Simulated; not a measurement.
# GaIr: one cell under several functionals

How much do pressure and electronic structure of GaIr hang on the functional? The cell is held and solved under LDA, PBEsol, r²SCAN. Some runs scale the volume too.

Method: DFT, scalar-relativistic, functionals as named in each step.

### Step 1. The structure to begin with

Symmetry: Pm-3m, No. 221, cubic system. The conventional cell has a = 3.004 Å, b = 3.004 Å, c = 3.004 Å, α = 90.00°, β = 90.00°, γ = 90.00°. Around Ga (site symmetry m-3m) lie 8 Ir at 2.60 Å. Around Ir (site symmetry m-3m) lie 8 Ga at 2.60 Å.

Structure file:

```xyz
2
Lattice="3.0040 0.0000 0.0000 0.0000 3.0040 0.0000 0.0000 0.0000 3.0040" Properties=species:S:1:pos:R:3 pbc="T T T"
Ga    0.0000    0.0000    0.0000
Ir    1.5020    1.5020    1.5020
```

Atoms are numbered in the order of the input: Ga1, Ir2.

### Step 2. LDA, LAPW

input.yaml

```yaml
crystal:
  lattice:
    - [3.004, 0.0, 0.0]
    - [0.0, 3.004, 0.0]
    - [0.0, 0.0, 3.004]
  atoms:
    - { symbol: Ga, position: [0.0, 0.0, 0.0] }
    - { symbol: Ir, position: [0.5, 0.5, 0.5] }
kpoints:
  mp_grid: { grid: [12, 12, 12] }
  band_path:
    path:
      - [0.0, 0.0, 0.0]
      - [0.0, 0.5, 0.0]
      - [0.5, 0.5, 0.0]
      - [0.0, 0.0, 0.0]
      - [0.5, 0.5, 0.5]
      - [0.0, 0.5, 0.0]
      - [0.5, 0.5, 0.5]
      - [0.5, 0.5, 0.0]
    npoints: 5
scf:
  occupations: { method: fermi_dirac, width: 0.05 }
hamiltonian:
  xc: lda
  pseudopotentials: { kind: all_electron, lapw: { basis_error: 0.00025 } }
output:
  forces: true
  stress: true
  eigenvalues: true
```

Started as:

```bash
$ dft run input.yaml --threads 1 --pin off --max-ram 2048MiB --backend cpu --events-out ev --progress --plain --runs-dir out
```

What it wrote, cut to the lines that bear on the results:

```text
LAPW: plane waves up to 9.481 Å⁻¹, error target 2.5e-4 eV per atom; small_component_spin mean_spin; Ga in spheres of 1.270 Å, 21 of its electrons in bands, Dirac shells []; Ir in spheres of 1.332 Å, 47 of its electrons in bands, Dirac shells []
[...]
Pseudopotentials: kind: all_electron
Pseudopotential: Ga, LAPW, valence charge 21, Koelling and Harmon's equation, gaussian nucleus
Pseudopotential: Ir, LAPW, valence charge 47, Koelling and Harmon's equation, gaussian nucleus
Functional definition: SPW92
[...]
Crystal: 2 atoms, lattice volume = 27.108 Å³
Basis set: ecut = 342.4587461240162 eV, 389 PW (Γ), exchange–correlation at level 2
Bands: 41, of which v1, the nominal top of the filled ones, is band 34 counted from 1 (33 counted from 0)
Symmetry: 48 space group operations
Space group: Pm-3m (ITA 221), of the structure as read, at distance tolerance 3.0e-5 Å
k-points: 84 of 1728
[...]
SCF iter   1: F=—  HF=-537579.252662 eV  |F-HF|=—  |Δ(HF+E_count)|=         —  Δρ=3.02e-2  dr2=3.71e-1  ethr=5.46e-4  ⟨swp⟩=2.6  Hψ=21134  notcnv=0
[...]
the basis was enlarged: its passes take 518.3 KiB over the memory plan, 1 of 1 planned eigensolver slots
[...]
SCF iter  10: F=-537578.965679 eV  HF=-537578.965680 eV  |F-HF|=2.78e-8  |Δ(HF+E_count)|=   2.68e-8  Δρ=1.19e-5  dr2=3.97e-8  ethr=3.73e-10  ⟨swp⟩=2.0  Hψ=9945  notcnv=0
[...]
NSCF: frozen V_eff on 36 k-points
SCF converged after 10 iterations
Free energy (F): -537578.965679 eV
[...]
E sigma→0 (E₀):  -537578.963329 eV
Entropy (-TS):   -0.004702 eV (-2.351 meV/atom)
Fermi energy:    25.427994 eV
[...]
--- Forces (eV/Å), atoms counted from 1 ---
  atom   1  Ga    -0.00000000     0.00000000     0.00000000
  atom   2  Ir    -0.00000000     0.00000000     0.00000000
[...]
--- Stress (GPa, compression-positive) ---
       -1.392520      -0.000000       0.000000
       -0.000000      -1.392520       0.000000
        0.000000       0.000000      -1.392520
  P = ⅓ Tr σ = -1.3925 GPa (-13.925 kbar)
--- Band table (eV; the first three rows and the last of 84) ---
[...]
```

Wall time 15 s (1 thread of AMD EPYC 9R45 (Zen 5), shared host); peak memory 0.61 GiB.

This run gives: pressure -1.39 GPa; no gap.

### Step 3. LDA, PAW

Changes to input.yaml since step 2:

```diff
@@ -25,3 +25,3 @@
   xc: lda
-  pseudopotentials: { kind: all_electron, lapw: { basis_error: 0.00025 } }
+  pseudopotentials: { kind: paw }
 output:
@@ -30 +30,2 @@
   eigenvalues: true
+  efg: { contact_densities: true }
```

Started as:

```bash
$ dft run input.yaml --threads 1 --pin off --max-ram 2048MiB --backend cpu --events-out ev --progress --plain --runs-dir out
```

What it wrote, cut to the lines that bear on the results:

```text
Ir: output.efg is read without spin–orbit coupling, which moves field gradients at and beside such atoms by some per cent and up to a factor of two; PAW files take it under magnetization.noncollinear and magnetization.spin_orbit
[...]
Pseudopotentials: kind: paw
Pseudopotential: Ga, paw, valence charge 13, recommended cutoff 420 eV (normal)
Pseudopotential: Ir, paw, valence charge 17, recommended cutoff 420 eV (normal)
[... 1 set-up line as earlier in the session ...]
[...]
Crystal: 2 atoms, lattice volume = 27.108 Å³
Basis set: ecut = 420 eV, 515 PW (Γ)
Bands: 19, of which v1, the nominal top of the filled ones, is band 15 counted from 1 (14 counted from 0)
[... 2 set-up lines as earlier in the session ...]
k-points: 84 of 1728
[...]
  atom   1  Ga    -0.00000000     0.00000000     0.00000000
  atom   2  Ir     0.00000000    -0.00000000     0.00000000
[...]
--- Stress (GPa, compression-positive) ---
       -1.439715       0.000000       0.000000
       -0.000000      -1.439715       0.000000
        0.000000       0.000000      -1.439715
  P = ⅓ Tr σ = -1.4397 GPa (-14.397 kbar)
--- PAW observables at the nuclei: V_zz in 10²¹ V/m², potentials from the cell's mean, atoms counted from 1 ---
  atom   1  Ga V_zz =    -0.000000   η = 0.0000   by run symmetry: forbidden
            electrostatic potential = -4146.503956 V   contact ρ = 186459.524745 e/Å³
  atom   2  Ir V_zz =    +0.000000   η = 0.0000   by run symmetry: forbidden
            electrostatic potential = -15792.426586 V   contact ρ = 11123637.418123 e/Å³
--- Band table (eV; the first three rows and the last of 84) ---
  k-point 0: bands = ["-71.8741", "-28.6683", "-28.6683", "-28.6683", "5.0317", "5.0317", "5.2955", "5.2955", "5.2955", "7.7018", "15.4884", "15.4884", "19.2846", "19.2846", "19.2846", "24.5196", "24.5196", "24.5196", "30.0433"]
[...]
```

It took 2.4 s on 1 thread of AMD EPYC 9R45 (Zen 5), shared host; peak memory 0.47 GiB.

Result: pressure -1.44 GPa; no gap.

### Step 4. PBEsol, LAPW

Changes to input.yaml since step 3:

```diff
@@ -24,4 +24,4 @@
 hamiltonian:
-  xc: lda
-  pseudopotentials: { kind: paw }
+  xc: pbesol
+  pseudopotentials: { kind: all_electron, lapw: { basis_error: 0.00025 } }
 output:
@@ -30,2 +30 @@
   eigenvalues: true
-  efg: { contact_densities: true }
```

Started as:

```bash
$ dft run input.yaml --threads 1 --pin off --max-ram 2048MiB --backend cpu --events-out ev --progress --plain --runs-dir out
```

What it wrote, cut to the lines that bear on the results:

```text
LAPW: plane waves up to 9.478 Å⁻¹, error target 2.5e-4 eV per atom; small_component_spin mean_spin; Ga in spheres of 1.269 Å, 21 of its electrons in bands, Dirac shells []; Ir in spheres of 1.332 Å, 47 of its electrons in bands, Dirac shells []
[...]
[... 3 set-up lines as earlier in the session ...]
Functional definition: PBEsol
[...]
Crystal: 2 atoms, lattice volume = 27.108 Å³
Basis set: ecut = 342.28439589767424 eV, 389 PW (Γ), exchange–correlation at level 2
Bands: 41, of which v1, the nominal top of the filled ones, is band 34 counted from 1 (33 counted from 0)
[... 2 set-up lines as earlier in the session ...]
k-points: 84 of 1728
[...]
the basis was enlarged: its passes take 587.6 KiB over the memory plan, 1 of 1 planned eigensolver slots
[...]
SCF iter  10: F=-537750.565022 eV  HF=-537750.565022 eV  |F-HF|=3.28e-8  |Δ(HF+E_count)|=   3.15e-8  Δρ=1.35e-5  dr2=5.31e-8  ethr=4.82e-10  ⟨swp⟩=2.0  Hψ=9945  notcnv=0
[...]
NSCF: frozen V_eff on 36 k-points
SCF converged after 10 iterations
Free energy (F): -537750.565022 eV
[...]
E sigma→0 (E₀):  -537750.562577 eV
Entropy (-TS):   -0.004890 eV (-2.445 meV/atom)
Fermi energy:    25.656221 eV
[...]
--- Forces (eV/Å), atoms counted from 1 ---
  atom   1  Ga    -0.00000000    -0.00000000    -0.00000000
  atom   2  Ir     0.00000000    -0.00000000    -0.00000000
[...]
--- Stress (GPa, compression-positive) ---
        4.041445      -0.000000       0.000000
       -0.000000       4.041445       0.000000
        0.000000       0.000000       4.041445
  P = ⅓ Tr σ = 4.0414 GPa (40.414 kbar)
--- Band table (eV; the first three rows and the last of 84) ---
[...]
```

It took 14 s on 1 thread of AMD EPYC 9R45 (Zen 5), shared host; peak memory 0.62 GiB.

Result: pressure 4.04 GPa; no gap.

### Step 5. PBEsol, PAW

Changes to input.yaml since step 4:

```diff
@@ -25,3 +25,3 @@
   xc: pbesol
-  pseudopotentials: { kind: all_electron, lapw: { basis_error: 0.00025 } }
+  pseudopotentials: { kind: paw }
 output:
@@ -30 +30,6 @@
   eigenvalues: true
+  efg: { contact_densities: true }
+  write_density: true
+  write_potential: true
+  elf: true
+  volumetric_format: npy
```

Started as:

```bash
$ dft run input.yaml --threads 1 --pin off --max-ram 2048MiB --backend cpu --events-out ev --progress --plain --runs-dir out
```

What it wrote, cut to the lines that bear on the results:

```text
Ir: output.efg is read without spin–orbit coupling, which moves field gradients at and beside such atoms by some per cent and up to a factor of two; PAW files take it under magnetization.noncollinear and magnetization.spin_orbit
[...]
[... 4 set-up lines as earlier in the session ...]
[...]
Crystal: 2 atoms, lattice volume = 27.108 Å³
Basis set: ecut = 420 eV, 515 PW (Γ), exchange–correlation on 48×48×48 points (8 copies of the dense FFT grid, shifted against one another)
Bands: 19, of which v1, the nominal top of the filled ones, is band 15 counted from 1 (14 counted from 0)
[... 2 set-up lines as earlier in the session ...]
k-points: 84 of 1728
[...]
  atom   1  Ga     0.00000000     0.00000000     0.00000000
  atom   2  Ir     0.00000000     0.00000000    -0.00000000
[...]
--- Stress (GPa, compression-positive) ---
        3.990675      -0.000000       0.000000
       -0.000000       3.990675       0.000000
        0.000000       0.000000       3.990675
  P = ⅓ Tr σ = 3.9907 GPa (39.907 kbar)
--- PAW observables at the nuclei: V_zz in 10²¹ V/m², potentials from the cell's mean, atoms counted from 1 ---
  atom   1  Ga V_zz =    +0.000000   η = 0.0000   by run symmetry: forbidden
            electrostatic potential = -4146.487587 V   contact ρ = 187037.959651 e/Å³
  atom   2  Ir V_zz =    -0.000000   η = 0.0000   by run symmetry: forbidden
            electrostatic potential = -15792.283659 V   contact ρ = 11151978.230008 e/Å³
--- Band table (eV; the first three rows and the last of 84) ---
  k-point 0: bands = ["-71.6061", "-28.4536", "-28.4536", "-28.4536", "5.3478", "5.3478", "5.6168", "5.6168", "5.6168", "7.8988", "15.6804", "15.6804", "19.4869", "19.4869", "19.4869", "24.7442", "24.7442", "24.7442", "30.4188"]
[...]
```

Run time: 2.2 s. Hardware: 1 thread of AMD EPYC 9R45 (Zen 5), shared host; peak memory 0.47 GiB.

Result: pressure 3.99 GPa; no gap.

### Step 6. r²SCAN, LAPW

Changes to input.yaml since step 5:

```diff
@@ -24,4 +24,4 @@
 hamiltonian:
-  xc: pbesol
-  pseudopotentials: { kind: paw }
+  xc: r2scan
+  pseudopotentials: { kind: all_electron, lapw: { basis_error: 0.00025 } }
 output:
@@ -30,6 +30 @@
   eigenvalues: true
-  efg: { contact_densities: true }
-  write_density: true
-  write_potential: true
-  elf: true
-  volumetric_format: npy
```

Started as:

```bash
$ dft run input.yaml --threads 1 --pin off --max-ram 2048MiB --backend cpu --events-out ev --progress --plain --runs-dir out
```

What it wrote, cut to the lines that bear on the results:

```text
LAPW: plane waves up to 9.478 Å⁻¹, error target 2.5e-4 eV per atom; small_component_spin mean_spin; Ga in spheres of 1.269 Å, 21 of its electrons in bands, Dirac shells []; Ir in spheres of 1.332 Å, 47 of its electrons in bands, Dirac shells []
[...]
[... 3 set-up lines as earlier in the session ...]
Functional definition: r2SCAN
[...]
Crystal: 2 atoms, lattice volume = 27.108 Å³
Basis set: ecut = 342.2325502216416 eV, 389 PW (Γ), exchange–correlation at level 3
Bands: 41, of which v1, the nominal top of the filled ones, is band 34 counted from 1 (33 counted from 0)
[... 2 set-up lines as earlier in the session ...]
k-points: 84 of 1728
[...]
the basis was enlarged: its passes take 5.1 MiB over the memory plan, 1 of 1 planned eigensolver slots
[...]
SCF iter  10: F=-537991.089052 eV  HF=-537991.089052 eV  |F-HF|=2.65e-8  |Δ(HF+E_count)|=   1.92e-7  Δρ=1.52e-5  dr2=6.86e-8  dr2_τ=5.46e-8  ethr=6.76e-10  ⟨swp⟩=3.0  Hψ=10275  notcnv=0
[...]
NSCF: frozen V_eff on 36 k-points
SCF converged after 10 iterations
Free energy (F): -537991.089052 eV
[...]
E sigma→0 (E₀):  -537991.086669 eV
Entropy (-TS):   -0.004766 eV (-2.383 meV/atom)
Fermi energy:    25.794301 eV
[...]
--- Forces (eV/Å), atoms counted from 1 ---
  atom   1  Ga     0.00000000     0.00000000     0.00000000
  atom   2  Ir     0.00000000     0.00000000     0.00000000
[...]
--- Stress (GPa, compression-positive) ---
        5.620746      -0.000000       0.000000
       -0.000000       5.620746       0.000000
        0.000000       0.000000       5.620746
  P = ⅓ Tr σ = 5.6207 GPa (56.207 kbar)
--- Band table (eV; the first three rows and the last of 84) ---
[...]
```

Run time: 18 s. Hardware: 1 thread of AMD EPYC 9R45 (Zen 5), shared host; peak memory 0.73 GiB.

Result: pressure 5.62 GPa; no gap.

### Step 7. r²SCAN, PAW

Changes to input.yaml since step 6:

```diff
@@ -25,3 +25,3 @@
   xc: r2scan
-  pseudopotentials: { kind: all_electron, lapw: { basis_error: 0.00025 } }
+  pseudopotentials: { kind: paw }
 output:
@@ -30 +30,6 @@
   eigenvalues: true
+  efg: { contact_densities: true }
+  write_density: true
+  write_potential: true
+  elf: true
+  volumetric_format: npy
```

Started as:

```bash
$ dft run input.yaml --threads 1 --pin off --max-ram 2048MiB --backend cpu --events-out ev --progress --plain --runs-dir out
```

What it wrote, cut to the lines that bear on the results:

```text
Ir: output.efg is read without spin–orbit coupling, which moves field gradients at and beside such atoms by some per cent and up to a factor of two; PAW files take it under magnetization.noncollinear and magnetization.spin_orbit
[...]
[... 1 set-up line as earlier in the session ...]
Pseudopotential: Ga, paw, valence charge 13, recommended cutoff 500 eV (meta_gga)
Pseudopotential: Ir, paw, valence charge 17, recommended cutoff 500 eV (meta_gga)
[... 1 set-up line as earlier in the session ...]
[...]
Crystal: 2 atoms, lattice volume = 27.108 Å³
Basis set: ecut = 500 eV, 691 PW (Γ), exchange–correlation on 96×96×96 points (64 copies of the dense FFT grid, shifted against one another)
Bands: 19, of which v1, the nominal top of the filled ones, is band 15 counted from 1 (14 counted from 0)
[... 2 set-up lines as earlier in the session ...]
k-points: 84 of 1728
[...]
  atom   1  Ga    -0.00000000     0.00000000     0.00000000
  atom   2  Ir     0.00000000     0.00000000     0.00000000
[...]
--- Stress (GPa, compression-positive) ---
        5.643760       0.000000       0.000000
        0.000000       5.643760       0.000000
        0.000000       0.000000       5.643760
  P = ⅓ Tr σ = 5.6438 GPa (56.438 kbar)
--- PAW observables at the nuclei: V_zz in 10²¹ V/m², potentials from the cell's mean, atoms counted from 1 ---
  atom   1  Ga V_zz =    -0.000000   η = 0.0000   by run symmetry: forbidden
            electrostatic potential = -4147.017684 V   contact ρ = 187235.278556 e/Å³
  atom   2  Ir V_zz =    -0.000000   η = 0.0000   by run symmetry: forbidden
            electrostatic potential = -15792.410904 V   contact ρ = 11161023.109015 e/Å³
--- Band table (eV; the first three rows and the last of 84) ---
  k-point 0: bands = ["-73.6166", "-29.8831", "-29.8831", "-29.8831", "4.7098", "4.7098", "4.9834", "4.9834", "4.9834", "7.3930", "15.5099", "15.5099", "19.3785", "19.3785", "19.3785", "25.0522", "25.0522", "25.0522", "31.2862"]
[...]
```

It took 4 s on 1 thread of AMD EPYC 9R45 (Zen 5), shared host; peak memory 0.53 GiB.

Read from it: pressure 5.64 GPa; no gap.

### Step 8. r²SCAN, LAPW, volume × 1.04

input.yaml

```yaml
crystal:
  lattice:
    - [3.0435308491, 0.0, 0.0]
    - [0.0, 3.0435308491, 0.0]
    - [0.0, 0.0, 3.0435308491]
  atoms:
    - { symbol: Ga, position: [0.0, 0.0, 0.0] }
    - { symbol: Ir, position: [0.5, 0.5, 0.5] }
kpoints:
  mp_grid: { grid: [12, 12, 12] }
scf:
  occupations: { method: fermi_dirac, width: 0.05 }
hamiltonian:
  xc: r2scan
  pseudopotentials: { kind: all_electron, lapw: { basis_error: 0.00025 } }
output:
  forces: true
  stress: true
  eigenvalues: true
```

Started as:

```bash
$ dft run input.yaml --threads 1 --pin off --max-ram 2048MiB --backend cpu --events-out ev --progress --plain --runs-dir out
```

What it wrote, cut to the lines that bear on the results:

```text
LAPW: plane waves up to 9.328 Å⁻¹, error target 2.5e-4 eV per atom; small_component_spin mean_spin; Ga in spheres of 1.286 Å, 21 of its electrons in bands, Dirac shells []; Ir in spheres of 1.350 Å, 47 of its electrons in bands, Dirac shells []
[...]
[... 4 set-up lines as earlier in the session ...]
[...]
Crystal: 2 atoms, lattice volume = 28.192 Å³
Basis set: ecut = 331.5199689465935 eV, 389 PW (Γ), exchange–correlation at level 3
Bands: 41, of which v1, the nominal top of the filled ones, is band 34 counted from 1 (33 counted from 0)
[... 2 set-up lines as earlier in the session ...]
k-points: 84 of 1728
[...]
the basis was enlarged: its passes take 5.1 MiB over the memory plan, 1 of 1 planned eigensolver slots
[...]
SCF iter  10: F=-537991.092972 eV  HF=-537991.092972 eV  |F-HF|=5.32e-8  |Δ(HF+E_count)|=   1.92e-7  Δρ=1.66e-5  dr2=9.58e-8  dr2_τ=9.04e-8  ethr=7.20e-10  ⟨swp⟩=3.0  Hψ=10281  notcnv=0
[...]
SCF converged after 10 iterations
Free energy (F): -537991.092972 eV
[...]
E sigma→0 (E₀):  -537991.090390 eV
Entropy (-TS):   -0.005164 eV (-2.582 meV/atom)
Fermi energy:    24.565466 eV
[...]
--- Forces (eV/Å), atoms counted from 1 ---
  atom   1  Ga    -0.00000000     0.00000000    -0.00000000
  atom   2  Ir    -0.00000000    -0.00000000    -0.00000000
[...]
--- Stress (GPa, compression-positive) ---
       -4.075907      -0.000000      -0.000000
       -0.000000      -4.075907       0.000000
       -0.000000       0.000000      -4.075907
  P = ⅓ Tr σ = -4.0759 GPa (-40.759 kbar)
--- Band table (eV; the first three rows and the last of 84) ---
[...]
```

It took 17 s on 1 thread of AMD EPYC 9R45 (Zen 5), shared host; peak memory 0.72 GiB.

Result: pressure -4.08 GPa; no gap.

### Step 9. r²SCAN, PAW, volume × 1.04

Changes to input.yaml since step 8:

```diff
@@ -14,3 +14,3 @@
   xc: r2scan
-  pseudopotentials: { kind: all_electron, lapw: { basis_error: 0.00025 } }
+  pseudopotentials: { kind: paw }
 output:
@@ -19 +19,6 @@
   eigenvalues: true
+  efg: { contact_densities: true }
+  write_density: true
+  write_potential: true
+  elf: true
+  volumetric_format: npy
```

Started as:

```bash
$ dft run input.yaml --threads 1 --pin off --max-ram 2048MiB --backend cpu --events-out ev --progress --plain --runs-dir out
```

What it wrote, cut to the lines that bear on the results:

```text
Ir: output.efg is read without spin–orbit coupling, which moves field gradients at and beside such atoms by some per cent and up to a factor of two; PAW files take it under magnetization.noncollinear and magnetization.spin_orbit
[...]
[... 4 set-up lines as earlier in the session ...]
[...]
Crystal: 2 atoms, lattice volume = 28.192 Å³
Basis set: ecut = 500 eV, 739 PW (Γ), exchange–correlation on 96×96×96 points (64 copies of the dense FFT grid, shifted against one another)
Bands: 19, of which v1, the nominal top of the filled ones, is band 15 counted from 1 (14 counted from 0)
[... 2 set-up lines as earlier in the session ...]
k-points: 84 of 1728
[...]
  atom   1  Ga    -0.00000000     0.00000000    -0.00000000
  atom   2  Ir    -0.00000000    -0.00000000    -0.00000000
[...]
--- Stress (GPa, compression-positive) ---
       -4.037224       0.000000       0.000000
        0.000000      -4.037224       0.000000
        0.000000       0.000000      -4.037224
  P = ⅓ Tr σ = -4.0372 GPa (-40.372 kbar)
--- PAW observables at the nuclei: V_zz in 10²¹ V/m², potentials from the cell's mean, atoms counted from 1 ---
  atom   1  Ga V_zz =    -0.000000   η = 0.0000   by run symmetry: forbidden
            electrostatic potential = -4145.870486 V   contact ρ = 187235.666229 e/Å³
  atom   2  Ir V_zz =    -0.000000   η = 0.0000   by run symmetry: forbidden
            electrostatic potential = -15791.244365 V   contact ρ = 11161010.744458 e/Å³
--- Band table (eV; the first three rows and the last of 84) ---
  k-point 0: bands = ["-74.5282", "-30.7887", "-30.7887", "-30.7887", "3.8304", "3.8304", "4.0711", "4.0711", "4.0711", "6.8117", "14.7888", "14.7888", "18.4265", "18.4265", "18.4265", "23.9979", "23.9979", "23.9979", "29.7008"]
[...]
```

Wall time 4 s (1 thread of AMD EPYC 9R45 (Zen 5), shared host); peak memory 0.52 GiB.

In short: pressure -4.04 GPa; no gap.

### Step 10. Functionals side by side

```
                        run  pressure (GPa)  SCF cycles, by the record's count
                  LDA, LAPW           -1.39                                 10
                   LDA, PAW           -1.44                                  6
               PBEsol, LAPW            4.04                                 10
                PBEsol, PAW            3.99                                  6
               r²SCAN, LAPW            5.62                                 10
                r²SCAN, PAW            5.64                                  7
r²SCAN, LAPW, volume × 1.04           -4.08                                 10
 r²SCAN, PAW, volume × 1.04           -4.04                                  7
```

### Step 11. What came out

| quantity | value |
| --- | --- |
| pressure, LDA (LAPW) | -1.39 GPa |
| pressure, PBEsol (LAPW) | 4.04 GPa |
| pressure, r²SCAN (LAPW) | 5.62 GPa |
| pressure, r²SCAN, LAPW, volume × 1.04 | -4.08 GPa |

In words: LAPW pressures run LDA (-1.4 GPa) < PBEsol (4.0 GPa) < r²SCAN (5.6 GPa); a lower pressure means a smaller equilibrium volume. A straight line through the two r²SCAN volumes puts zero pressure near 13.87 Å³/atom. Over the pairs set side by side here (LDA, PBEsol, r²SCAN, r²SCAN), PAW stays within 0.06 GPa of LAPW. Spin-orbit coupling is left out, though the cell holds Ir; in elements this heavy it can shift bands and gaps by tenths of an eV.
